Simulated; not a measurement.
# Mg (P6/mmm): surface slab, by script

Aim: a surface slab, for Mg (P6/mmm), run from a script.

All numbers are computed with the Python package of the program. Level of theory: DFT LDA, plane waves, PAW.

## (1) Starting point

It takes space group P6/mmm (No. 191, hexagonal). Conventional cell: a = 3.050 Å, b = 3.050 Å, c = 3.045 Å, α = 90.00°, β = 90.00°, γ = 120.00°. Mg (site symmetry 6/mmm) has 8 Mg at 3.04 to 3.05 Å as nearest neighbours.

The script holds or builds the structure itself.

## (2) The script

Contents of slab_mg.py:

```python
"""A surface of Mg: energy and work function."""

import warnings

import dft as az
from ase import Atoms
from ase.build import surface
import numpy as np

warnings.simplefilter("ignore", az.DeckWarning)

atoms = Atoms(
    ["Mg"],
    scaled_positions=[
        (0.0, 0.0, 0.0),
    ],
    cell=[
        (3.0503, 0.0, 0.0),
        (-1.52515, 2.641637, 0.0),
        (0.0, 0.0, 3.044838),
    ],
    pbc=True,
)
# Miller indices count the vectors of the cell as typed
slab = surface(atoms, (0, 1, 0), 3, vacuum=7.0)
slab.pbc = True

print(slab.get_chemical_formula(), "area {:.3f} A^2, cell height {:.2f} A".format(np.linalg.norm(np.cross(slab.cell[0], slab.cell[1])), slab.cell[2, 2]))


def common(structure):
    return (
        az.Crystal.from_ase(structure).calculation()
        .occupations(az.OccupationsMethod.FERMI_DIRAC, width=0.05)
        .functional("lda")
    )


model = (
    common(slab)
    .kpoints(6, 6, 1)
    .electric_field(axis=3, dipole_correction=True)
    .potential()
    .forces()
)
outcome = model.run()
r = outcome.report

print(f"slab free energy {r['free_energy_ev']:.4f} eV, Fermi level {r['fermi_energy_ev']:.3f} eV")
face = r["work_function"]
print("work function (eV), upper and lower face:", *(round(face[k], 3) for k in ("phi_plus_ev", "phi_minus_ev") if face.get(k) is not None))
print(f"dipole {face['dipole_moment_e_ang']:+.4f} e A")

# two faces, so half the excess energy for each
bulk = common(atoms).kpoints(8, 8, 7).run().report
excess = r["free_energy_ev"] - bulk["free_energy_ev"] * len(slab) / len(atoms)
area = np.linalg.norm(np.cross(slab.cell[0], slab.cell[1]))
print(f"mean surface energy {excess / (2 * area) * 16.02177:.3f} J/m^2 ({1000 * excess / (2 * area):.1f} meV/A^2)")

v = outcome.potential()
profile = (v.v_es_ev + (0 if v.v_field_ev is None else v.v_field_ev)).mean(axis=(0, 1))
height = outcome.lattice.cell_ang[2][2]
print("z (A)   planar potential less the Fermi level (eV)")
for i in range(0, len(profile), max(len(profile) // 24, 1)):
    print(f"{i * height / len(profile):6.2f} {profile[i] - r['fermi_energy_ev']:9.3f}")
```

## (3) The calls as engine input

The package turns the script's settings into the engine's input (first run):

```yaml
crystal:
  lattice:
    - [3.044838, 0.0, 0.0]
    - [0.0, 3.0503, 0.0]
    - [0.0, 0.0, 19.283274]
  atoms:
    - { symbol: Mg, position: [0.0, 0.0, 0.3630088956885641] }
    - { symbol: Mg, position: [0.0, 0.5, 0.5] }
    - { symbol: Mg, position: [0.0, 0.0, 0.6369911043114359] }
kpoints:
  mp_grid:
    grid: [6, 6, 1]
hamiltonian:
  xc: lda
efield:
  axis: 3
  dipole_correction: true
scf:
  occupations:
    method: fermi_dirac
    width: 0.05
output:
  write_potential: true
  forces: true
```

## (4) The run

Run with:

```bash
$ python slab_mg.py
```

The program printed:

```text
Mg3 area 9.288 A^2, cell height 19.28 A
RunWarning: The output density's exchange-correlation potential varies sharply where the density is thin. Do not read a vacuum level from v_tot or v_xc, or from such a field of the output density. On a cell that repeats whose density bears no net charge and no dipole along the vacuum's axis use v_es (v_loc + v_h of [...]
slab free energy -5703.5361 eV, Fermi level -0.262 eV
work function (eV), upper and lower face: 3.94 3.94
dipole -0.0000 e A
mean surface energy 0.470 J/m^2 (29.3 meV/A^2)
z (A)   planar potential less the Fermi level (eV)
  0.00     3.940
  0.71     3.940
  1.43     3.940
  2.14     3.940
  2.86     3.937
  3.57     3.922
  4.29     3.850
  5.00     3.505
  5.71     2.031
  6.43    -3.614
  7.14   -10.359
  7.86    -0.100
  8.57     1.013
  9.28    -7.266
 10.00    -7.266
 10.71     1.013
 11.43    -0.100
 12.14   -10.359
 12.86    -3.614
 13.57     2.031
 14.28     3.505
 15.00     3.850
 15.71     3.922
 16.43     3.937
 17.14     3.940
 17.85     3.940
 18.57     3.940
```

(Warnings from the package without file and line, shortened.)

Wall time 4.8 s (1 thread of Arm Neoverse V2, shared host); peak memory 0.44 GiB.

## (5) What changed from run to run

The engine's inputs for the other runs:

Run 2, against run 1:

```diff
@@ -3,3 +3,3 @@
-    - [3.044838, 0.0, 0.0]
-    - [0.0, 3.0503, 0.0]
-    - [0.0, 0.0, 19.283274]
+    - [3.0503, 0.0, 0.0]
+    - [-1.52515, 2.641637, 0.0]
+    - [0.0, 0.0, 3.044838]
@@ -7,3 +7 @@
-    - { symbol: Mg, position: [0.0, 0.0, 0.3630088956885641] }
-    - { symbol: Mg, position: [0.0, 0.5, 0.5] }
-    - { symbol: Mg, position: [0.0, 0.0, 0.6369911043114359] }
+    - { symbol: Mg, position: [0.0, 0.0, 0.0] }
@@ -12 +10 @@
-    grid: [6, 6, 1]
+    grid: [8, 8, 7]
@@ -15,3 +12,0 @@
-efield:
-  axis: 3
-  dipole_correction: true
@@ -22,3 +16,0 @@
-output:
-  write_potential: true
-  forces: true
```

## (6) The engine's runs

From the records of these 2 runs:

| run | system | space group | k mesh | efield.axis | efield.dipole_correction | energy from run 2 (meV/atom) | SCF cycles | CPU time (s) |
| --- | --- | --- | --- | --- | --- | --- | --- | --- |
| 1 | Mg (3 atoms) | Pmmm | [6, 6, 1] | 3 | yes | 181.72 | 6 | 3.6 |
| 2 | Mg (1 atom) | P6/mmm | [8, 8, 7] | not set | not set | 0.00 | 6 | 0.39 |

Energies are free energies F = E - TS of the smeared occupations. 

## (7) Potential across the slab (run 1)

```csv
z (Å),potential (eV)
0.0,3.68
0.4,3.68
0.9,3.68
1.3,3.68
1.7,3.68
2.3,3.68
2.7,3.68
3.1,3.67
3.6,3.66
4.0,3.63
4.4,3.55
4.9,3.36
5.3,2.88
5.9,1.16
6.3,-1.95
6.7,-8.84
7.1,-10.62
7.6,-3.61
8.0,0.49
8.4,1.15
8.9,-1.01
9.3,-7.53
9.9,-9.85
10.3,-2.63
10.7,0.75
11.1,1.02
11.6,-1.66
12.0,-8.70
12.4,-10.69
12.9,-3.88
13.3,0.38
13.9,2.60
14.3,3.24
14.7,3.51
15.1,3.61
15.6,3.65
16.0,3.67
16.4,3.67
16.9,3.68
17.4,3.68
17.9,3.68
18.3,3.68
18.7,3.68
19.1,3.68
```

The table samples the curve, which swings with the atomic planes.

Vacuum levels 3.678 and 3.678 eV, Fermi level -0.262 eV.

## (8) Outcome

```
                                                 quantity           value
                                      mean surface energy      0.470 J/m²
                                            runs compared               2
vacuum level less Fermi level, upper / lower face (run 1)  3.94 / 3.94 eV
```

Miller indices refer to the cell that the script starts from. The surface energy is the mean of both faces of a thin slab, not converged with thickness, and the slab isn't relaxed, which would lower it. Both runs converged. Both faces give the same value. Reading the output:
- A total without «per atom» is that of the cell as typed.
- The mesh is modest for a metal, so energies can be off by several to tens of meV an atom and pressures by half a GPa or more; differences at equal mesh fare better.
- The zero of the levels is a convention of the potentials, so an absolute Fermi energy is no work function.
- This isn't the structure that Mg takes at ambient conditions.
- The slab is thin and cut from the structure as given; a cut can leave two unlike or polar faces, and the surface energy is then their mean. Miller indices refer to the vectors of the cell as typed, and the lattice isn't relaxed for this functional, so relaxation and surface energy can hold strain.
- The script silences the program's warnings, which a real study should read.
